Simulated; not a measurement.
# CuH4 (doublet): one geometry, many settings, part 2 of 2

Gaussian basis; the settings change from run to run. The steps go on from the part before.

**7. CCSD(T) on ROHF/6-31G**

in.yaml reads:

```yaml
crystal:
  periodic: [false, false, false]
  atoms:
    - {symbol: Cu, position_ang: [0.000000, 0.000000, 0.000000]}
    - {symbol: H, position_ang: [0.000000, 0.481552, 1.496401]}
    - {symbol: H, position_ang: [0.000000, -0.481552, 1.496401]}
    - {symbol: H, position_ang: [0.000000, 0.481552, -1.496401]}
    - {symbol: H, position_ang: [0.000000, -0.481552, -1.496401]}
basis:
  gaussian: {orbitals: 6-31G}
magnetization: {spin_polarized: false, initial_magnetization: 1}
correlation: {method: ccsd_t, electrons: valence, diis_vectors: 4}
scf: {lower_state_search: full}
output: {forces: true}
```

Launch:

```sh
> dft run in.yaml --threads 1 --pin off --events-out ev --progress --plain --max-ram 2393MiB
```

Log:

```text
Functional definition: HF
  name "HF"
  cite "Fock, Z. Phys. 61, 126 (1930) doi:10.1007/BF01340294"
  parent pbe
  exchange = exact_x
  correlation = 0
411 factors; integrals over basis functions are off by at most 6.4e-4 eV
mean field evaluation 1: about -44644.0554 eV, gradient 4.8e1 eV
mean field evaluation 2: about -44644.0646 eV, gradient 4.8e1 eV
mean field evaluation 4: about -44647.5241 eV, gradient 3.4e0 eV
mean field evaluation 8: about -44647.5718 eV, gradient 9.0e-4 eV
mean field evaluation 16: about -44643.3624 eV, gradient 6.9e1 eV
mean field evaluation 32: about -44640.8095 eV, gradient 7.5e0 eV
mean field evaluation 64: about -44645.4037 eV, gradient 2.3e-6 eV
mean field evaluation 96: about -44641.5645 eV, gradient 2.7e0 eV
mean field evaluation 128: about -44647.5582 eV, gradient 8.8e-1 eV
mean field evaluation 160: about -44641.5488 eV, gradient 7.2e1 eV
mean field evaluation 192: about -44642.5487 eV, gradient 4.7e1 eV
mean field evaluation 224: about -44640.1111 eV, gradient 2.0e-1 eV
mean field evaluation 256: about -44644.4841 eV, gradient 2.8e-2 eV
mean field evaluation 288: about -44645.4037 eV, gradient 2.3e-4 eV
mean field evaluation 320: about -44645.3113 eV, gradient 1.2e-1 eV
mean field evaluation 352: about -44638.4314 eV, gradient 1.0e2 eV
mean field evaluation 384: about -44633.9239 eV, gradient 9.9e1 eV
mean field evaluation 416: about -44642.9557 eV, gradient 1.1e-1 eV
mean field evaluation 448: about -44644.9880 eV, gradient 4.5e-2 eV
mean field evaluation 480: about -44644.9880 eV, gradient 2.9e-4 eV
mean field -44647.57184487 eV, -1640.7680020878 hartree, gradient 4.1e-6 eV, S^2 0.750000; 16 other end points of the search recorded, 0 dependent functions left out
mean field evaluation 512: about -44645.2988 eV, gradient 3.1e0 eV
determinant -44647.57184487 eV, -1640.7680020878 hartree, with singles and doubles -44656.71988629 eV, -1641.1041864093 hartree
determinant -44645.72104786 eV, -1640.6999865523 hartree, with singles and doubles -44654.87144351 eV, -1641.0362573902 hartree
determinant -44645.40366902 eV, -1640.6883230950 hartree, with singles and doubles -44653.07110874 eV, -1640.9700963077 hartree
determinant -44645.37256397 eV, -1640.6871800055 hartree, with singles and doubles -44653.01041259 eV, -1640.9678657650 hartree
determinant -44645.27033075 eV, -1640.6834230038 hartree, with singles and doubles -44653.00928529 eV, -1640.9678243375 hartree
determinant -44644.98803854 eV, -1640.6730489565 hartree, with singles and doubles -44652.61400488 eV, -1640.9532980506 hartree
determinant -44644.71401050 eV, -1640.6629786118 hartree, with singles and doubles -44652.40347907 eV, -1640.9455613698 hartree
determinant -44644.48408756 eV, -1640.6545290996 hartree, with singles and doubles -44653.70681581 eV, -1640.9934581116 hartree
determinant -44641.38772522 eV, -1640.5407398825 hartree, with singles and doubles -44649.57209324 eV, -1640.8415098596 hartree
determinant -44641.15402499 eV, -1640.5321515573 hartree, with singles and doubles -44649.01067874 eV, -1640.8208782574 hartree
5 core orbitals not correlated: weight in the atoms' cores, before any rotation towards them, 1.000 or more for the frozen orbitals, at most 0.000 for the correlated occupied ones
reference -44647.57184487 eV, -1640.7680020878 hartree; 12, 11 occupied and 20, 21 virtual orbitals, 411 factors
second order -10.25577485 eV of doubles, -0.02308121 eV of singles
cycle   1  -9.15391341 eV  change   -5.9e-3 eV  update   2.8e-3
cycle   2  -9.15124592 eV  change    2.7e-3 eV  update   1.8e-3
cycle   3  -9.15102512 eV  change    2.2e-4 eV  update   1.2e-3
cycle   4  -9.15253812 eV  change   -1.5e-3 eV  update   3.3e-4
cycle   5  -9.15369284 eV  change   -1.2e-3 eV  update   1.6e-4
cycle   6  -9.15311988 eV  change    5.7e-4 eV  update   6.5e-5
cycle   7  -9.15334332 eV  change   -2.2e-4 eV  update   4.5e-5
cycle   8  -9.15325803 eV  change    8.5e-5 eV  update   2.0e-5
cycle   9  -9.15322084 eV  change    3.7e-5 eV  update   9.5e-6
cycle  10  -9.15322183 eV  change   -9.9e-7 eV  update   5.7e-6
cycle  11  -9.15321659 eV  change    5.2e-6 eV  update   3.3e-6
cycle  12  -9.15321817 eV  change   -1.6e-6 eV  update   1.6e-6
cycle  13  -9.15322134 eV  change   -3.2e-6 eV  update   8.4e-7
perturbative correction -0.28800838 eV, -0.0105841129 hartree
the calculation of the forces begins
Total energy: -44657.01307459 eV, -1641.1149608806 hartree
Atom 0 at     0.000000     0.000000     0.000000 Å, force    -0.000000     0.000000    -0.000000 eV/Å
Atom 1 at     0.000000     0.481552     1.496401 Å, force     0.000000    -0.441957    -0.036015 eV/Å
Atom 2 at     0.000000    -0.481552     1.496401 Å, force     0.000000     0.441957    -0.036015 eV/Å
Atom 3 at     0.000000     0.481552    -1.496401 Å, force     0.000000    -0.441957     0.036015 eV/Å
Atom 4 at     0.000000    -0.481552    -1.496401 Å, force    -0.000000     0.441957     0.036015 eV/Å
Dipole moment:    -0.000000    -0.000000    -0.000000 e Å
```

Wall time 11 s (1 thread of Arm Neoverse V2, shared host).

From the report: correlation -9.4412 eV; T1 0.028; largest double amplitude 0.06.

**8. CCSD(T) on ROHF/def2-SVP**

in.yaml, as its differences from that of step 7:

```diff
@@ -9,6 +9,6 @@
 basis:
-  gaussian: {orbitals: 6-31G}
+  gaussian: {orbitals: def2-SVP}
 magnetization: {spin_polarized: false, initial_magnetization: 1}
-correlation: {method: ccsd_t, electrons: valence, diis_vectors: 4}
-scf: {lower_state_search: full}
+correlation: {method: ccsd_t, electrons: valence}
+accuracy: high
 output: {forces: true}
```

The command is unchanged.

Log:

```text
Functional definition: HF
  name "HF"
  cite "Fock, Z. Phys. 61, 126 (1930) doi:10.1007/BF01340294"
  parent pbe
  exchange = exact_x
  correlation = 0
1129 factors; integrals over basis functions are off by at most 4.5e-9 eV
mean field evaluation 1: about -44646.1026 eV, gradient 4.3e1 eV
mean field evaluation 2: about -44646.3283 eV, gradient 4.3e1 eV
mean field evaluation 4: about -44649.7500 eV, gradient 2.5e0 eV
mean field evaluation 8: about -44649.7937 eV, gradient 1.1e-1 eV
mean field evaluation 16: about -44649.7938 eV, gradient 1.0e-8 eV
mean field evaluation 32: about -44636.2852 eV, gradient 4.9e1 eV
mean field evaluation 64: about -44641.8643 eV, gradient 2.8e-1 eV
mean field evaluation 96: about -44647.2602 eV, gradient 6.4e0 eV
mean field evaluation 128: about -44647.5342 eV, gradient 3.9e-4 eV
mean field -44649.79376772 eV, -1640.8496562463 hartree, gradient 1.0e-8 eV, S^2 0.750000; 2 other end points of the search recorded, 0 dependent functions left out
mean field evaluation 160: about -44643.6595 eV, gradient 5.5e0 eV
determinant -44649.79376772 eV, -1640.8496562463 hartree, with singles and doubles -44661.88632239 eV, -1641.2940494340 hartree
determinant -44647.53420359 eV, -1640.7666187963 hartree, with singles and doubles -44659.33400481 eV, -1641.2002534928 hartree
determinant -44646.61322772 eV, -1640.7327735574 hartree, with singles and doubles -44658.56364780 eV, -1641.1719433948 hartree
5 core orbitals not correlated: weight in the atoms' cores, before any rotation towards them, 1.000 or more for the frozen orbitals, at most 0.000 for the correlated occupied ones
reference -44649.79376772 eV, -1640.8496562463 hartree; 12, 11 occupied and 34, 35 virtual orbitals, 1129 factors
second order -13.01499334 eV of doubles, -0.03919812 eV of singles
cycle   1  -12.09486316 eV  change   -2.3e-3 eV  update   3.1e-3
cycle   2  -12.09407513 eV  change    7.9e-4 eV  update   1.8e-3
cycle   3  -12.09264569 eV  change    1.4e-3 eV  update   1.3e-3
cycle   4  -12.09471080 eV  change   -2.1e-3 eV  update   3.1e-4
cycle   5  -12.09536606 eV  change   -6.6e-4 eV  update   1.5e-4
cycle   6  -12.09509554 eV  change    2.7e-4 eV  update   6.0e-5
cycle   7  -12.09510989 eV  change   -1.4e-5 eV  update   4.6e-5
cycle   8  -12.09508388 eV  change    2.6e-5 eV  update   1.6e-5
cycle   9  -12.09510477 eV  change   -2.1e-5 eV  update   5.5e-6
cycle  10  -12.09508997 eV  change    1.5e-5 eV  update   3.7e-6
cycle  11  -12.09509445 eV  change   -4.5e-6 eV  update   1.7e-6
cycle  12  -12.09509558 eV  change   -1.1e-6 eV  update   7.3e-7
cycle  13  -12.09509488 eV  change    7.0e-7 eV  update   3.3e-7
cycle  14  -12.09509472 eV  change    1.6e-7 eV  update   9.8e-8
cycle  15  -12.09509479 eV  change   -7.9e-8 eV  update   7.5e-8
cycle  16  -12.09509454 eV  change    2.5e-7 eV  update   7.3e-8
cycle  17  -12.09509463 eV  change   -9.0e-8 eV  update   2.9e-8
cycle  18  -12.09509462 eV  change    1.1e-8 eV  update   1.6e-8
cycle  19  -12.09509462 eV  change    2.6e-9 eV  update   6.1e-9
cycle  20  -12.09509462 eV  change   -1.5e-9 eV  update   2.4e-9
perturbative correction -0.55322593 eV, -0.0203306780 hartree
the calculation of the forces begins
Total energy: -44662.44208827 eV, -1641.3144734533 hartree
Atom 0 at     0.000000     0.000000     0.000000 Å, force     0.000000     0.000000     0.000000 eV/Å
Atom 1 at     0.000000     0.481552     1.496401 Å, force    -0.000000    -0.049121    -0.006202 eV/Å
Atom 2 at     0.000000    -0.481552     1.496401 Å, force     0.000000     0.049121    -0.006202 eV/Å
Atom 3 at     0.000000     0.481552    -1.496401 Å, force    -0.000000    -0.049121     0.006202 eV/Å
Atom 4 at     0.000000    -0.481552    -1.496401 Å, force     0.000000     0.049121     0.006202 eV/Å
Dipole moment:     0.000000     0.000000    -0.000000 e Å
```

Run time: 49 s. Hardware: 1 thread of Arm Neoverse V2, shared host; peak memory 0.38 GiB.

From the report: correlation -12.6483 eV; T1 0.027; largest double amplitude 0.05.

**9. All runs side by side**

 † marks a result that the program doubts.

```csv
level,correlated,functions,energy (eV),time
"NEVPT4(SD)(7,4)/6-31G (lowest root of an average) †",outside noble gas,37,-44651.7475,15 s
HF/def2-SVP,,51,-44649.9006,0.78 s
CCSD on ROHF/def2-SVP,outside noble gas,51,-44659.9128,3.5 s
MP2 on UHF/STO-3G,outside noble gas,22,-44152.3577,2.3 s
CCSD on ROHF/def2-SVP,valence,51,-44661.8886,6 s
CCSD(T) on ROHF/6-31G,valence,37,-44657.0131,11 s
CCSD(T) on ROHF/def2-SVP,valence,51,-44662.4421,49 s
```

**10. Summary of results**

This closing draws on all 2 parts.

```
quantity                           value
    runs                               7
quickest             HF/def2-SVP, 0.78 s
 slowest  CCSD(T) on ROHF/def2-SVP, 49 s
```

Total energies in different bases, with other cores or another treatment of relativity can't be set against each other. CCSD(T) on ROHF/def2-SVP took 62 times as long as HF/def2-SVP; the jobs differ in more than the method.
